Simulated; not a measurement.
# RbMoO3 (Pm-3m): further runs, part 2 of 2

Earlier steps stand in the parts before.

### 4 Band structure, LDA+U

input.yaml

```yaml
crystal:
  lattice:
    - [4.052919, 0.0, 0.0]
    - [0.0, 4.052919, 0.0]
    - [0.0, 0.0, 4.052919]
  atoms:
    - { symbol: Mo, position: [0.0, 0.0, 0.0] }
    - { symbol: Rb, position: [0.5, 0.5, 0.5] }
    - { symbol: O, position: [0.0, 0.0, 0.5] }
    - { symbol: O, position: [0.0, 0.5, 0.0] }
    - { symbol: O, position: [0.5, 0.0, 0.0] }
hamiltonian:
  xc: lda
  pseudopotentials: { kind: paw }
  hubbard: { sites: [{ species: Mo, l: d, u_eff: 2.0 }] }
kpoints:
  mp_grid: { grid: [7, 7, 7] }
  band_path:
    path:
      - [[0.0, 0.0, 0.0], [0.0, 0.5, 0.0], [0.5, 0.5, 0.0], [0.0, 0.0, 0.0], [0.5, 0.5, 0.5], [0.0, 0.5, 0.0]]
      - [[0.5, 0.5, 0.0], [0.5, 0.5, 0.5]]
    npoints: 14
scf:
  occupations: { method: fermi_dirac, width: 0.05 }
  n_extra_bands: 12
output:
  forces: true
  stress: true
  eigenvalues: true
  fatbands: false
  write_density: true
  write_potential: true
  elf: true
  volumetric_format: npy
```

Potentials or basis: built-in PAW.

Started as:

```
> dft run input.yaml --threads 2 --pin off --max-ram 5632MiB --backend cpu --events-out ev --progress --plain --runs-dir out
```

What it wrote:

```text
Warning: RAYON_NUM_THREADS=2 ignored (pool sized by the plan → 2); use --threads N
Mo: projections on atomic orbitals take those of the free atom [Ar 3d10] 4s2 4p6 4d5 5s1, of charge +0.00 (hamiltonian.pseudopotentials.projection_atoms); the dataset's partial waves leave at most 6.0e-6 of an orbital's norm unspanned inside its sphere
Rb: projections on atomic orbitals take those of the free atom [Ar 3d10] 4s2 4p6 5s1, of charge +0.00 (hamiltonian.pseudopotentials.projection_atoms); the dataset's partial waves leave at most 2.5e-6 of an orbital's norm unspanned inside its sphere
O: projections on atomic orbitals take those of the free atom [He] 2s2 2p4, of charge +0.00 (hamiltonian.pseudopotentials.projection_atoms); the dataset's partial waves leave at most 1.9e-8 of an orbital's norm unspanned inside its sphere
scf.n_extra_bands = 12 over 21 filled bands (N_el = 41.0): the run solves 33 bands
Engine: dft, aarch64-unknown-linux-gnu
Pseudopotentials: kind: paw
Pseudopotential: Mo, paw, valence charge 14, recommended cutoff 420 eV (normal), Mo.paw
Pseudopotential: Rb, paw, valence charge 9, recommended cutoff 420 eV (normal), Rb.paw
Pseudopotential: O, paw, valence charge 6, recommended cutoff 420 eV (normal), O.paw
Functional definition: SPW92
  exchange = slater_x
[... 52 lines left out ...]
  E_vpaw       = -293.251660  (= ΣTr[D̂ρ^β])
  E_aug_tail   = 0.007523  (compensation charges beyond the density's cutoff)
  E_ewald      = -2944.221267
  E_core_change = 1.034840  (= ΣΔE_core)
  E_smearing   = -0.011715  (= −TS)
  E_closure    = 0.000000  (closes the sum)
  Σ components = -9679.628035   (vs F -9679.628035, Δ=0.00e0)
--- Forces (eV/Å), atoms counted from 1 ---
  atom   1  Mo    -0.00000000    -0.00000000    -0.00000000
  atom   2  Rb     0.00000000    -0.00000000     0.00000000
  atom   3  O      0.00000000     0.00000000     0.00000000
  atom   4  O      0.00000000     0.00000000    -0.00000000
  atom   5  O      0.00000000    -0.00000000    -0.00000000
  max |Σ_I F_I| component: 3.30e-29 eV/Å
--- Stress (GPa, compression-positive) ---
      -17.683299       0.000000      -0.000000
        0.000000     -17.683299      -0.000000
       -0.000000      -0.000000     -17.683299
  P = ⅓ Tr σ = -17.6833 GPa (-176.833 kbar)
--- Band table (eV; the first three rows and the last of 20) ---
  k-point 0: bands = ["-52.8237", "-26.8870", "-26.8870", "-26.8870", "-15.1808", "-8.5582", "-8.0133", "-8.0133", "0.5286", "0.5286", "0.5286", "5.9080", "5.9080", "5.9080", "7.1969", "7.1969", "7.1969", "7.7034", "7.7034", "7.7034", "8.6924", "8.6924", "8.6924", "11.9075", "11.9075", "15.2044", "16.0195", "16.0195", "19.7645", "19.7645", "19.7645", "22.5585", "24.4686"]
  k-point 1: bands = ["-52.8236", "-26.8962", "-26.8867", "-26.8867", "-15.1678", "-8.5309", "-8.0094", "-7.9437", "0.5506", "0.5506", "0.5675", "5.3218", "5.8763", "5.8763", "6.7956", "6.7956", "7.1041", "7.2591", "7.5457", "7.5457", "8.7072", "9.3675", "9.3675", "11.9100", "12.6950", "15.6280", "16.2963", "16.3745", "19.6420", "19.8190", "19.8190", "22.3998", "24.6091"]
  k-point 2: bands = ["-52.8232", "-26.9167", "-26.8858", "-26.8858", "-15.1382", "-8.5277", "-8.0004", "-7.7091", "0.6010", "0.6010", "0.6579", "4.0939", "5.7999", "5.7999", "6.2178", "6.2178", "6.6804", "6.9060", "7.4036", "7.4036", "8.7409", "10.3868", "10.3868", "11.9157", "13.8805", "16.5637", "16.9500", "17.5024", "19.3801", "19.8723", "19.8723", "22.0618", "25.0948"]
  k-point 19: bands = ["-52.8220", "-26.9285", "-26.9285", "-26.9285", "-15.0410", "-7.5235", "-7.4724", "-7.4724", "-0.0777", "-0.0777", "0.0084", "3.0422", "3.0422", "3.4897", "5.0282", "5.1735", "5.1735", "8.0941", "8.0941", "8.1462", "11.9863", "12.0013", "12.0013", "16.8133", "16.8133", "17.2451", "17.3289", "17.3289", "20.0308", "21.1231", "21.1231", "23.0020", "23.1654"]
Occupation matrices written to <dir>
```

Run time: 4.7 s. Hardware: 2 threads of Arm Neoverse V2, shared host; peak memory 0.42 GiB.

What came out:

| Quantity | Value |
| --- | --- |
| Free energy | -9679.6280 eV |
| Pressure | -17.7 GPa |
| Band gap on the k mesh | none (metal or under the smearing width) |

Levels at the corners of the path, in eV from the Fermi level:
| point | band 18 | band 19 | band 20 | band 21 | band 22 | band 23 |
| --- | --- | --- | --- | --- | --- | --- |
| Γ | -2.13 | -2.13 | -2.13 | -1.14 | -1.14 | -1.14 |
| X | -3.10 | -2.53 | -2.53 | -1.06 | 1.35 | 1.35 |
| M | -2.59 | -2.59 | -1.67 | 1.36 | 1.36 | 2.13 |
| Γ | -2.13 | -2.13 | -2.13 | -1.14 | -1.14 | -1.14 |
| R | -1.63 | -1.63 | -1.63 | 2.29 | 2.29 | 2.29 |
| X | -3.10 | -2.53 | -2.53 | -1.06 | 1.35 | 1.35 |
| M | -2.59 | -2.59 | -1.67 | 1.36 | 1.36 | 2.13 |
| R | -1.63 | -1.63 | -1.63 | 2.29 | 2.29 | 2.29 |

Eigenvalues of the final occupation matrices:
| site | spin | trace | eigenvalues |
| --- | --- | --- | --- |
| site 1 | 1 | 2.13 | 0.36 0.36 0.47 0.47 0.47 |

Caveat: the pressure holds a Pulay correction of +0.7 GPa for the finite cutoff; an odd number of electrons without spin polarisation forces a metal; a magnetic or distorted state may lie lower; U without spin polarisation on a metal has little footing; the PAW data sets come from PBE, with cores solved anew for the run's functional, which leaves a small shift of forces and pressure.

### 5 Band structure, LDA+U

Changes to input.yaml since step 4:

```diff
@@ -14,3 +14,3 @@
   pseudopotentials: { kind: paw }
-  hubbard: { sites: [{ species: Mo, l: d, u_eff: 2.0 }] }
+  hubbard: { sites: [{ species: Mo, l: d, u_eff: 3.0 }] }
 kpoints:
@@ -30,5 +30 @@
   fatbands: false
-  write_density: true
-  write_potential: true
-  elf: true
-  volumetric_format: npy
```

Started as:

```
> dft run input.yaml --threads 2 --pin off --max-ram 5632MiB --backend cpu --events-out ev --progress --plain --runs-dir out
```

Wall time 4.2 s (2 threads of Arm Neoverse V2, shared host); peak memory 0.4 GiB.

It converged, with:

```yaml
Free_energy: -9678.4218 eV
Pressure: -17.6 GPa
Band_gap_on_the_k_mesh: none (metal or under the smearing width)
```

Levels at the corners of the path, in eV from the Fermi level:
```tsv
point	band 16	band 17	band 18	band 19	band 20	band 21	band 22	band 23	band 24	band 25
Γ	-2.63	-2.63	-2.12	-2.12	-2.12	-1.14	-1.14	-1.14	2.16	2.16
X	-3.99	-3.53	-3.09	-2.52	-2.52	-1.06	1.35	1.35	2.18	4.87
M	-4.52	-3.52	-2.58	-2.58	-1.66	1.36	1.36	2.12	3.40	7.38
Γ	-2.63	-2.63	-2.12	-2.12	-2.12	-1.14	-1.14	-1.14	2.16	2.16
R	-4.67	-4.67	-1.62	-1.62	-1.62	2.29	2.29	2.29	7.15	7.15
X	-3.99	-3.53	-3.09	-2.52	-2.52	-1.06	1.35	1.35	2.18	4.87
M	-4.52	-3.52	-2.58	-2.58	-1.66	1.36	1.36	2.12	3.40	7.38
R	-4.67	-4.67	-1.62	-1.62	-1.62	2.29	2.29	2.29	7.15	7.15
```

Eigenvalues of the final occupation matrices:
| site | spin | trace | eigenvalues |
| --- | --- | --- | --- |
| site 1 | 1 | 2.12 | 0.35 0.35 0.47 0.47 0.47 |

Caveat: the pressure holds a Pulay correction of +0.7 GPa for the finite cutoff; an odd number of electrons without spin polarisation forces a metal; a magnetic or distorted state may lie lower; U without spin polarisation on a metal has little footing; the PAW data sets come from PBE, with cores solved anew for the run's functional, which leaves a small shift of forces and pressure.

### 6 The runs side by side

```tsv
level	U	hubbard projectors	double counting	gap on the mesh (eV)	pressure (GPa)
LDA	-	-	-	none	-17.9
LDA+U	Mo d U = 1 eV	ortho-atomic (the default)	fll (the default)	none	-17.8
LDA+U	Mo d U = 2 eV	ortho-atomic (the default)	fll (the default)	none	-17.7
LDA+U	Mo d U = 3 eV	ortho-atomic (the default)	fll (the default)	none	-17.6
```

Alike in all rows: task band structure; potentials or basis built-in PAW; no spin polarisation; cell as given; k mesh 7 × 7 × 7; cutoff (eV) 420; smearing fermi-dirac 0.05 eV.

Every run on the cell as given and a fine mesh finds a metal. The pressure there spans -17.9 GPa (LDA) to -17.6 GPa (LDA+U); a positive pressure means that this level wants a larger cell, a negative one a smaller.

Caveats: an odd number of electrons without spin polarisation forces a metal; a magnetic or distorted state may lie lower; the PAW data sets come from PBE, with cores solved anew for the run's functional, which leaves a small shift of forces and pressure; U without spin polarisation on a metal has little footing (some runs).

Absolute energies hang on the potentials; compare differences alone.
